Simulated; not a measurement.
**ZrH2 (singlet): B2PLYP, RKS PBE0, RPA-PBE over vertical spin and charge gaps and displaced geometries, def2-TZVPP**

Aim: run ZrH2 (singlet) with these functionals over vertical spin and charge gaps and displaced geometries, and hold them against the top wave-function level at the same points.

Program: an electronic-structure code, Gaussian basis. Level of theory: def2-TZVPP, all electrons in the functionals, frozen cores in the correlation of double hybrids and RPA. These are calculated values, not measurements.

The runs, in order: B2PLYP, RKS PBE0, RPA-PBE, at charge 0, singlet; charge 0, triplet; charge 1, doublet; displaced geometry v1; displaced geometry v2 (not every functional at every point).

20 further runs of the same task are left out: 6 for a known fault of the program, 6 that didn't finish, 8 set aside as unsound or not needed. Runs told in other sessions of the task aren't counted.

## Step 1: What is computed

The geometry is a PBE0/def2-TZVP stationary point (not a proven minimum). No spin-orbit coupling is included. Elements past krypton take def2 core potentials.

3 atoms, charge 0, spin multiplicity 1.

Atoms are counted from 1 here; the program's logs count them from 0.

Bond lengths: Zr1–H2 1.929 Å, Zr1–H3 1.929 Å. Angles: H2–Zr1–H3 180.0°.

No dispersion term is added.

The geometry shown and the zero of energy belong to the point charge 0, singlet. The yardstick, UCCSD(T), and other wave-function levels (R restricted, U unrestricted, valence and pair active spaces) come from earlier runs.

## Step 2: B2PLYP, charge 0, singlet

The input, in.yaml:

```yaml
crystal:
  periodic: [false, false, false]
  atoms:
    - {symbol: Zr, position_ang: [0.000000, 0.000000, 0.000000]}
    - {symbol: H, position_ang: [0.000000, 0.000000, -1.928800]}
    - {symbol: H, position_ang: [0.000000, 0.000000, 1.928800]}
basis:
  gaussian: {orbitals: def2-TZVPP}
magnetization: {spin_polarized: true, initial_magnetization: 0}
hamiltonian: {xc: {name: B2PLYP}}
correlation: {electrons: outside_noble_gas}
```

Command:

```console
$ dft run in.yaml --threads 1 --pin off --events-out ev --progress --plain --max-ram 2393MiB
```

Standard output:

```text
Functional definition: B2PLYP
  name "B2PLYP"
  cite "Grimme, J. Chem. Phys. 124, 034108 (2006) doi:10.1063/1.2148954"
  cite "Becke, Phys. Rev. A 38, 3098 (1988) doi:10.1103/PhysRevA.38.3098"
  cite "Lee, Yang & Parr, Phys. Rev. B 37, 785 (1988) doi:10.1103/PhysRevB.37.785"
  parameter a = 0.53
  parameter c = 0.27
  exchange = (1 - a)*b88_x + a*exact_x
  correlation = (1 - c)*lyp_c + c*(mp2_os + mp2_ss)
520 factors; integrals over basis functions are off by at most 1.3e-3 eV
mean field evaluation 1: about -1301.5915 eV, gradient 1.2e1 eV
mean field evaluation 2: about -1301.5886 eV, gradient 1.2e1 eV
mean field evaluation 4: about -1302.6892 eV, gradient 5.3e-1 eV
mean field evaluation 8: about -1302.6937 eV, gradient 1.9e-2 eV
mean field evaluation 16: about -1302.6937 eV, gradient 1.6e-5 eV
mean field evaluation 32: about -1303.4533 eV, gradient 4.1e-3 eV
mean field evaluation 64: about -1303.3461 eV, gradient 1.2e0 eV
mean field -1303.45333202 eV, -47.9010264393 hartree, gradient 3.8e-6 eV, S^2 0.988533; 11 other end points of the search recorded, 0 dependent functions left out
4 core orbitals not correlated: weight in the atoms' cores, before any rotation towards them, 0.999 or more for the frozen orbitals, at most 0.000 for the correlated occupied ones
reference -1303.45346976 eV, -47.9010315013 hartree; 3, 3 occupied and 77, 77 virtual orbitals, 520 factors
second order -2.67786278 eV of doubles, -0.00000000 eV of singles
Total energy: -1304.17649271 eV, -47.9276021047 hartree
```

Wall time 10 s (1 thread of Arm Neoverse V2, shared host).

From the report: ⟨S²⟩ of the determinant 0.989 (pure singlet: 0.00). The determinant of B2PLYP (⟨S²⟩ 0.99) is far from a pure spin state, so its energy mixes those of several spin states; that is harmless only where they are near-degenerate.

## Step 3: B2PLYP, charge 0, triplet

Edit in.yaml of step 2 so:

```diff
@@ -8,3 +8,3 @@
   gaussian: {orbitals: def2-TZVPP}
-magnetization: {spin_polarized: true, initial_magnetization: 0}
+magnetization: {spin_polarized: true, initial_magnetization: 2}
 hamiltonian: {xc: {name: B2PLYP}}
```

Launched as before.

Standard output:

```text
Functional definition: B2PLYP
  name "B2PLYP"
  cite "Grimme, J. Chem. Phys. 124, 034108 (2006) doi:10.1063/1.2148954"
  cite "Becke, Phys. Rev. A 38, 3098 (1988) doi:10.1103/PhysRevA.38.3098"
  cite "Lee, Yang & Parr, Phys. Rev. B 37, 785 (1988) doi:10.1103/PhysRevB.37.785"
  parameter a = 0.53
  parameter c = 0.27
  exchange = (1 - a)*b88_x + a*exact_x
  correlation = (1 - c)*lyp_c + c*(mp2_os + mp2_ss)
520 factors; integrals over basis functions are off by at most 1.3e-3 eV
mean field evaluation 1: about -1301.6787 eV, gradient 1.2e1 eV
mean field evaluation 2: about -1301.6758 eV, gradient 1.2e1 eV
mean field evaluation 4: about -1302.7822 eV, gradient 1.1e0 eV
mean field evaluation 8: about -1302.9175 eV, gradient 5.6e-1 eV
mean field evaluation 16: about -1303.0525 eV, gradient 5.1e-2 eV
mean field evaluation 32: about -1302.8148 eV, gradient 9.1e-1 eV
mean field evaluation 64: about -1303.5773 eV, gradient 1.4e0 eV
mean field -1303.66379342 eV, -47.9087607533 hartree, gradient 1.3e-6 eV, S^2 2.003753; 9 other end points of the search recorded, 0 dependent functions left out
4 core orbitals not correlated: weight in the atoms' cores, before any rotation towards them, 0.999 or more for the frozen orbitals, at most 0.000 for the correlated occupied ones
reference -1303.66393163 eV, -47.9087658321 hartree; 4, 2 occupied and 76, 78 virtual orbitals, 520 factors
second order -2.54179950 eV of doubles, -0.00000000 eV of singles
Total energy: -1304.35021749 eV, -47.9339863725 hartree
```

Wall time 14 s (1 thread of Arm Neoverse V2, shared host).

From the report: ⟨S²⟩ of the determinant 2.004 (pure triplet: 2.00).

From charge 0, singlet: -0.174 eV.

## Step 4: B2PLYP, charge 1, doublet

Edit in.yaml of step 3 so:

```diff
@@ -8,3 +8,4 @@
   gaussian: {orbitals: def2-TZVPP}
-magnetization: {spin_polarized: true, initial_magnetization: 2}
+total_charge: 1
+magnetization: {spin_polarized: true, initial_magnetization: 1}
 hamiltonian: {xc: {name: B2PLYP}}
```

Launched as before.

Standard output:

```text
Functional definition: B2PLYP
  name "B2PLYP"
  cite "Grimme, J. Chem. Phys. 124, 034108 (2006) doi:10.1063/1.2148954"
  cite "Becke, Phys. Rev. A 38, 3098 (1988) doi:10.1103/PhysRevA.38.3098"
  cite "Lee, Yang & Parr, Phys. Rev. B 37, 785 (1988) doi:10.1103/PhysRevB.37.785"
  parameter a = 0.53
  parameter c = 0.27
  exchange = (1 - a)*b88_x + a*exact_x
  correlation = (1 - c)*lyp_c + c*(mp2_os + mp2_ss)
520 factors; integrals over basis functions are off by at most 1.3e-3 eV
mean field evaluation 1: about -1293.7266 eV, gradient 1.3e1 eV
mean field evaluation 2: about -1293.7210 eV, gradient 1.3e1 eV
mean field evaluation 4: about -1295.0322 eV, gradient 6.1e-1 eV
mean field evaluation 8: about -1295.0383 eV, gradient 6.0e-2 eV
mean field evaluation 16: about -1295.0384 eV, gradient 1.6e-2 eV
mean field evaluation 32: about -1296.0139 eV, gradient 4.1e-1 eV
mean field evaluation 64: about -1296.0179 eV, gradient 1.6e-1 eV
mean field -1296.01952378 eV, -47.6278390253 hartree, gradient 1.7e-6 eV, S^2 0.752469; 8 other end points of the search recorded, 0 dependent functions left out
4 core orbitals not correlated: weight in the atoms' cores, before any rotation towards them, 0.999 or more for the frozen orbitals, at most 0.000 for the correlated occupied ones
reference -1296.01965756 eV, -47.6278439417 hartree; 3, 2 occupied and 77, 78 virtual orbitals, 520 factors
second order -2.19144058 eV of doubles, -0.00000000 eV of singles
Total energy: -1296.61134652 eV, -47.6495881098 hartree
```

Run time: 8 s. Hardware: 1 thread of Arm Neoverse V2, shared host.

From the report: ⟨S²⟩ of the determinant 0.752 (pure doublet: 0.75).

From charge 0, singlet: +7.565 eV.

## Step 5: B2PLYP, displaced geometry v1

The input, in.yaml:

```yaml
crystal:
  periodic: [false, false, false]
  atoms:
    - {symbol: Zr, position_ang: [-0.015433, -0.009008, 0.021640]}
    - {symbol: H, position_ang: [-0.016266, -0.025151, -1.918313]}
    - {symbol: H, position_ang: [0.031698, 0.034159, 1.896673]}
basis:
  gaussian: {orbitals: def2-TZVPP}
magnetization: {spin_polarized: true, initial_magnetization: 0}
hamiltonian: {xc: {name: B2PLYP}}
correlation: {electrons: outside_noble_gas}
```

Same command.

Standard output:

```text
Functional definition: B2PLYP
  name "B2PLYP"
  cite "Grimme, J. Chem. Phys. 124, 034108 (2006) doi:10.1063/1.2148954"
  cite "Becke, Phys. Rev. A 38, 3098 (1988) doi:10.1103/PhysRevA.38.3098"
  cite "Lee, Yang & Parr, Phys. Rev. B 37, 785 (1988) doi:10.1103/PhysRevB.37.785"
  parameter a = 0.53
  parameter c = 0.27
  exchange = (1 - a)*b88_x + a*exact_x
  correlation = (1 - c)*lyp_c + c*(mp2_os + mp2_ss)
520 factors; integrals over basis functions are off by at most 1.2e-3 eV
mean field evaluation 1: about -1301.6099 eV, gradient 1.2e1 eV
mean field evaluation 2: about -1301.6073 eV, gradient 1.2e1 eV
mean field evaluation 4: about -1302.6782 eV, gradient 5.4e-1 eV
mean field evaluation 8: about -1302.6826 eV, gradient 3.3e-2 eV
mean field evaluation 16: about -1302.6826 eV, gradient 4.9e-4 eV
mean field evaluation 32: about -1302.7069 eV, gradient 4.7e-1 eV
mean field evaluation 64: about -1303.3296 eV, gradient 1.5e0 eV
mean field evaluation 96: about -1303.4263 eV, gradient 3.1e-3 eV
mean field evaluation 128: about -1303.4263 eV, gradient 2.6e-6 eV
mean field evaluation 160: about -1303.4247 eV, gradient 2.4e-1 eV
mean field -1303.42632083 eV, -47.9000337963 hartree, gradient 4.1e-11 eV, S^2 0.986412; 11 other end points of the search recorded, 0 dependent functions left out
4 core orbitals not correlated: weight in the atoms' cores, before any rotation towards them, 0.999 or more for the frozen orbitals, at most 0.000 for the correlated occupied ones
reference -1303.42645807 eV, -47.9000388398 hartree; 3, 3 occupied and 77, 77 virtual orbitals, 520 factors
second order -2.68652296 eV of doubles, -0.00000000 eV of singles
Total energy: -1304.15181927 eV, -47.9266953722 hartree
```

Run time: 96 s. Hardware: 1 thread of Arm Neoverse V2, shared host.

From the report: ⟨S²⟩ of the determinant 0.986 (pure singlet: 0.00). The determinant of B2PLYP (⟨S²⟩ 0.99) is far from a pure spin state, so its energy mixes those of several spin states; that is harmless only where they are near-degenerate.

From charge 0, singlet: +0.025 eV.

## Step 6: B2PLYP, displaced geometry v2

The input, in.yaml:

```yaml
crystal:
  periodic: [false, false, false]
  atoms:
    - {symbol: Zr, position_ang: [0.084376, 0.005225, -0.005002]}
    - {symbol: H, position_ang: [-0.080498, 0.013599, -1.922209]}
    - {symbol: H, position_ang: [-0.003878, -0.018825, 1.927211]}
basis:
  gaussian: {orbitals: def2-TZVPP}
magnetization: {spin_polarized: true, initial_magnetization: 0}
hamiltonian: {xc: {name: B2PLYP}}
correlation: {electrons: outside_noble_gas}
```

Same command.

Standard output:

```text
Functional definition: B2PLYP
  name "B2PLYP"
  cite "Grimme, J. Chem. Phys. 124, 034108 (2006) doi:10.1063/1.2148954"
  cite "Becke, Phys. Rev. A 38, 3098 (1988) doi:10.1103/PhysRevA.38.3098"
  cite "Lee, Yang & Parr, Phys. Rev. B 37, 785 (1988) doi:10.1103/PhysRevB.37.785"
  parameter a = 0.53
  parameter c = 0.27
  exchange = (1 - a)*b88_x + a*exact_x
  correlation = (1 - c)*lyp_c + c*(mp2_os + mp2_ss)
520 factors; integrals over basis functions are off by at most 1.2e-3 eV
mean field evaluation 1: about -1301.6277 eV, gradient 1.2e1 eV
mean field evaluation 2: about -1301.6248 eV, gradient 1.2e1 eV
mean field evaluation 4: about -1302.7241 eV, gradient 5.8e-1 eV
mean field evaluation 8: about -1302.7290 eV, gradient 8.8e-2 eV
mean field evaluation 16: about -1302.7291 eV, gradient 3.9e-4 eV
mean field evaluation 32: about -1302.7540 eV, gradient 4.5e-1 eV
mean field evaluation 64: about -1303.4782 eV, gradient 1.3e-1 eV
mean field evaluation 96: about -1303.4786 eV, gradient 7.0e-3 eV
mean field evaluation 128: about -1303.4822 eV, gradient 2.9e-1 eV
mean field evaluation 160: about -1302.7140 eV, gradient 8.3e-1 eV
mean field evaluation 192: about -1303.4597 eV, gradient 9.7e-1 eV
mean field evaluation 224: about -1303.4783 eV, gradient 1.2e-1 eV
mean field evaluation 256: about -1303.0864 eV, gradient 3.1e0 eV
mean field -1303.47863057 eV, -47.9019561440 hartree, gradient 5.5e-11 eV, S^2 0.987505; 11 other end points of the search recorded, 0 dependent functions left out
4 core orbitals not correlated: weight in the atoms' cores, before any rotation towards them, 0.999 or more for the frozen orbitals, at most 0.000 for the correlated occupied ones
reference -1303.47876852 eV, -47.9019612134 hartree; 3, 3 occupied and 77, 77 virtual orbitals, 520 factors
second order -2.69227358 eV of doubles, -0.00000000 eV of singles
Total energy: -1304.20568239 eV, -47.9286748053 hartree
```

It took 2.3 min on 1 thread of Arm Neoverse V2, shared host.

From the report: ⟨S²⟩ of the determinant 0.988 (pure singlet: 0.00). The determinant of B2PLYP (⟨S²⟩ 0.99) is far from a pure spin state, so its energy mixes those of several spin states; that is harmless only where they are near-degenerate.

From charge 0, singlet: -0.029 eV.

## Step 7: RKS PBE0, charge 0, singlet

The input, in.yaml:

```yaml
crystal:
  periodic: [false, false, false]
  atoms:
    - {symbol: Zr, position_ang: [0.000000, 0.000000, 0.000000]}
    - {symbol: H, position_ang: [0.000000, 0.000000, -1.928800]}
    - {symbol: H, position_ang: [0.000000, 0.000000, 1.928800]}
basis:
  gaussian: {orbitals: def2-TZVPP}
hamiltonian: {xc: {name: PBE0}}
```

Same command.

Standard output:

```text
Functional definition: PBE0
  name "PBE0"
  cite "Adamo & Barone, J. Chem. Phys. 110, 6158 (1999) doi:10.1063/1.478522"
  cite "Perdew, Burke & Ernzerhof, Phys. Rev. Lett. 77, 3865 (1996) doi:10.1103/PhysRevLett.77.3865"
  parent pbe
  parameter a = 0.25
  parameter kappa = 0.804
  parameter beta = 0.06672455060314922
  exchange = (1 - a)*pbe_x(kappa = kappa, mu = beta*pi^2/3) + a*exact_x
  correlation = pbe_c(beta = beta)
508 factors; their error is unknown
mean field evaluation 1: about -1306.1688 eV, gradient 1.7e1 eV
mean field evaluation 2: about -1306.9578 eV, gradient 8.4e0 eV
mean field evaluation 4: about -1307.2018 eV, gradient 2.0e-1 eV
mean field evaluation 8: about -1307.2222 eV, gradient 1.8e-3 eV
mean field evaluation 16: about -1307.2222 eV, gradient 2.0e-5 eV
mean field -1307.22222848 eV, -48.0395308295 hartree, gradient 1.9e-5 eV, S^2 0.000000; 1 other end points of the search recorded, 0 dependent functions left out
reference -1307.22226401 eV, -48.0395321351 hartree; 7, 7 occupied and 77, 77 virtual orbitals, 508 factors
Total energy: -1307.22226401 eV, -48.0395321351 hartree
```

It took 1.8 s on 1 thread of Arm Neoverse V2, shared host.

## Step 8: RKS PBE0, displaced geometry v1

The input, in.yaml:

```yaml
crystal:
  periodic: [false, false, false]
  atoms:
    - {symbol: Zr, position_ang: [-0.015433, -0.009008, 0.021640]}
    - {symbol: H, position_ang: [-0.016266, -0.025151, -1.918313]}
    - {symbol: H, position_ang: [0.031698, 0.034159, 1.896673]}
basis:
  gaussian: {orbitals: def2-TZVPP}
hamiltonian: {xc: {name: PBE0}}
```

The command is unchanged.

Standard output:

```text
Functional definition: PBE0
  name "PBE0"
  cite "Adamo & Barone, J. Chem. Phys. 110, 6158 (1999) doi:10.1063/1.478522"
  cite "Perdew, Burke & Ernzerhof, Phys. Rev. Lett. 77, 3865 (1996) doi:10.1103/PhysRevLett.77.3865"
  parent pbe
  parameter a = 0.25
  parameter kappa = 0.804
  parameter beta = 0.06672455060314922
  exchange = (1 - a)*pbe_x(kappa = kappa, mu = beta*pi^2/3) + a*exact_x
  correlation = pbe_c(beta = beta)
508 factors; their error is unknown
mean field evaluation 1: about -1306.1642 eV, gradient 1.7e1 eV
mean field evaluation 2: about -1306.9621 eV, gradient 8.2e0 eV
mean field evaluation 4: about -1307.1929 eV, gradient 1.9e-1 eV
mean field evaluation 8: about -1307.2132 eV, gradient 1.7e-2 eV
mean field evaluation 16: about -1307.2132 eV, gradient 4.9e-5 eV
mean field -1307.21315742 eV, -48.0391974744 hartree, gradient 3.4e-5 eV, S^2 0.000000; 3 other end points of the search recorded, 0 dependent functions left out
reference -1307.21319281 eV, -48.0391987749 hartree; 7, 7 occupied and 77, 77 virtual orbitals, 508 factors
Total energy: -1307.21319281 eV, -48.0391987749 hartree
```

It took 2 s on 1 thread of Arm Neoverse V2, shared host.

From charge 0, singlet: +0.009 eV.

## Step 9: RKS PBE0, displaced geometry v2

The input, in.yaml:

```yaml
crystal:
  periodic: [false, false, false]
  atoms:
    - {symbol: Zr, position_ang: [0.084376, 0.005225, -0.005002]}
    - {symbol: H, position_ang: [-0.080498, 0.013599, -1.922209]}
    - {symbol: H, position_ang: [-0.003878, -0.018825, 1.927211]}
basis:
  gaussian: {orbitals: def2-TZVPP}
hamiltonian: {xc: {name: PBE0}}
```

The command is unchanged.

Standard output:

```text
Functional definition: PBE0
  name "PBE0"
  cite "Adamo & Barone, J. Chem. Phys. 110, 6158 (1999) doi:10.1063/1.478522"
  cite "Perdew, Burke & Ernzerhof, Phys. Rev. Lett. 77, 3865 (1996) doi:10.1103/PhysRevLett.77.3865"
  parent pbe
  parameter a = 0.25
  parameter kappa = 0.804
  parameter beta = 0.06672455060314922
  exchange = (1 - a)*pbe_x(kappa = kappa, mu = beta*pi^2/3) + a*exact_x
  correlation = pbe_c(beta = beta)
508 factors; their error is unknown
mean field evaluation 1: about -1306.2197 eV, gradient 1.7e1 eV
mean field evaluation 2: about -1306.9463 eV, gradient 9.5e0 eV
mean field evaluation 4: about -1307.2596 eV, gradient 2.0e-1 eV
mean field evaluation 8: about -1307.2793 eV, gradient 1.3e-2 eV
mean field evaluation 16: about -1307.2793 eV, gradient 7.4e-5 eV
mean field evaluation 32: about -1307.2585 eV, gradient 2.1e0 eV
mean field -1307.27927855 eV, -48.0416273811 hartree, gradient 3.0e-5 eV, S^2 0.000000; 3 other end points of the search recorded, 0 dependent functions left out
reference -1307.27931397 eV, -48.0416286827 hartree; 7, 7 occupied and 77, 77 virtual orbitals, 508 factors
Total energy: -1307.27931397 eV, -48.0416286827 hartree
```

Wall time 2.2 s (1 thread of Arm Neoverse V2, shared host).

From charge 0, singlet: -0.057 eV.

## Step 10: RPA-PBE, charge 0, singlet

The input, in.yaml:

```yaml
crystal:
  periodic: [false, false, false]
  atoms:
    - {symbol: Zr, position_ang: [0.000000, 0.000000, 0.000000]}
    - {symbol: H, position_ang: [0.000000, 0.000000, -1.928800]}
    - {symbol: H, position_ang: [0.000000, 0.000000, 1.928800]}
basis:
  gaussian: {orbitals: def2-TZVPP}
magnetization: {spin_polarized: true, initial_magnetization: 0}
hamiltonian: {xc: {name: PBE}}
correlation: {method: rpa, electrons: outside_noble_gas}
```

Launched as before.

Standard output:

```text
Functional definition: PBE
  name "PBE"
  cite "Perdew, Burke & Ernzerhof, Phys. Rev. Lett. 77, 3865 (1996) doi:10.1103/PhysRevLett.77.3865"
  parent pbe
  parameter kappa = 0.804
  parameter beta = 0.06672455060314922
  exchange = pbe_x(kappa = kappa, mu = beta*pi^2/3)
  correlation = pbe_c(beta = beta)
520 factors; integrals over basis functions are off by at most 1.3e-3 eV
mean field evaluation 1: about -1303.5505 eV, gradient 1.8e1 eV
mean field evaluation 2: about -1303.5241 eV, gradient 1.8e1 eV
mean field evaluation 4: about -1304.0891 eV, gradient 2.1e1 eV
mean field evaluation 8: about -1306.4657 eV, gradient 1.1e1 eV
mean field evaluation 16: about -1307.6372 eV, gradient 8.8e-4 eV
mean field evaluation 32: about -1306.1056 eV, gradient 5.6e-3 eV
mean field evaluation 64: about -1307.9049 eV, gradient 8.6e-4 eV
mean field evaluation 96: about -1308.1971 eV, gradient 4.6e0 eV
mean field evaluation 128: about -1307.9049 eV, gradient 7.9e-7 eV
mean field evaluation 160: about -1307.8460 eV, gradient 4.8e-1 eV
mean field evaluation 192: about -1307.7169 eV, gradient 1.8e-1 eV
mean field -1308.38831589 eV, -48.0823837516 hartree, gradient 1.1e-6 eV, S^2 0.978370; 10 other end points of the search recorded, 0 dependent functions left out
4 core orbitals not correlated: weight in the atoms' cores, before any rotation towards them, 1.000 or more for the frozen orbitals, at most 0.000 for the correlated occupied ones
reference -1294.51932216 eV, -47.5727076327 hartree; 3, 3 occupied and 77, 77 virtual orbitals, 520 factors
Total energy: -1300.13650993 eV, -47.7791354758 hartree
```

Run time: 24 s. Hardware: 1 thread of Arm Neoverse V2, shared host.

From the report: ⟨S²⟩ of the determinant 0.978 (pure singlet: 0.00). The determinant of RPA-PBE (⟨S²⟩ 0.98) is far from a pure spin state, so its energy mixes those of several spin states; that is harmless only where they are near-degenerate.

## Step 11: RPA-PBE, charge 0, triplet

Edit in.yaml of step 10 so:

```diff
@@ -8,3 +8,3 @@
   gaussian: {orbitals: def2-TZVPP}
-magnetization: {spin_polarized: true, initial_magnetization: 0}
+magnetization: {spin_polarized: true, initial_magnetization: 2}
 hamiltonian: {xc: {name: PBE}}
```

The command is unchanged.

Standard output:

```text
Functional definition: PBE
  name "PBE"
  cite "Perdew, Burke & Ernzerhof, Phys. Rev. Lett. 77, 3865 (1996) doi:10.1103/PhysRevLett.77.3865"
  parent pbe
  parameter kappa = 0.804
  parameter beta = 0.06672455060314922
  exchange = pbe_x(kappa = kappa, mu = beta*pi^2/3)
  correlation = pbe_c(beta = beta)
520 factors; integrals over basis functions are off by at most 1.3e-3 eV
mean field evaluation 1: about -1304.8446 eV, gradient 1.7e1 eV
mean field evaluation 2: about -1304.8262 eV, gradient 1.7e1 eV
mean field evaluation 4: about -1305.6578 eV, gradient 1.7e1 eV
mean field evaluation 8: about -1308.5020 eV, gradient 1.6e0 eV
mean field evaluation 16: about -1308.5274 eV, gradient 4.3e-3 eV
mean field evaluation 32: about -1307.2927 eV, gradient 1.5e-3 eV
mean field evaluation 64: about -1308.5274 eV, gradient 1.6e-6 eV
mean field evaluation 96: about -1308.0145 eV, gradient 5.5e-1 eV
mean field evaluation 128: about -1308.4895 eV, gradient 2.9e0 eV
mean field evaluation 160: about -1308.5237 eV, gradient 4.0e-1 eV
mean field evaluation 192: about -1307.8955 eV, gradient 9.6e-1 eV
mean field -1308.52744196 eV, -48.0874965404 hartree, gradient 1.3e-6 eV, S^2 2.001928; 12 other end points of the search recorded, 0 dependent functions left out
4 core orbitals not correlated: weight in the atoms' cores, before any rotation towards them, 1.000 or more for the frozen orbitals, at most 0.000 for the correlated occupied ones
reference -1294.86813190 eV, -47.5855261542 hartree; 4, 2 occupied and 76, 78 virtual orbitals, 520 factors
Total energy: -1300.34789124 eV, -47.7869035957 hartree
```

It took 23 s on 1 thread of Arm Neoverse V2, shared host.

From the report: ⟨S²⟩ of the determinant 2.002 (pure triplet: 2.00).

From charge 0, singlet: -0.211 eV.

(Part 1 of 2 ends here.)
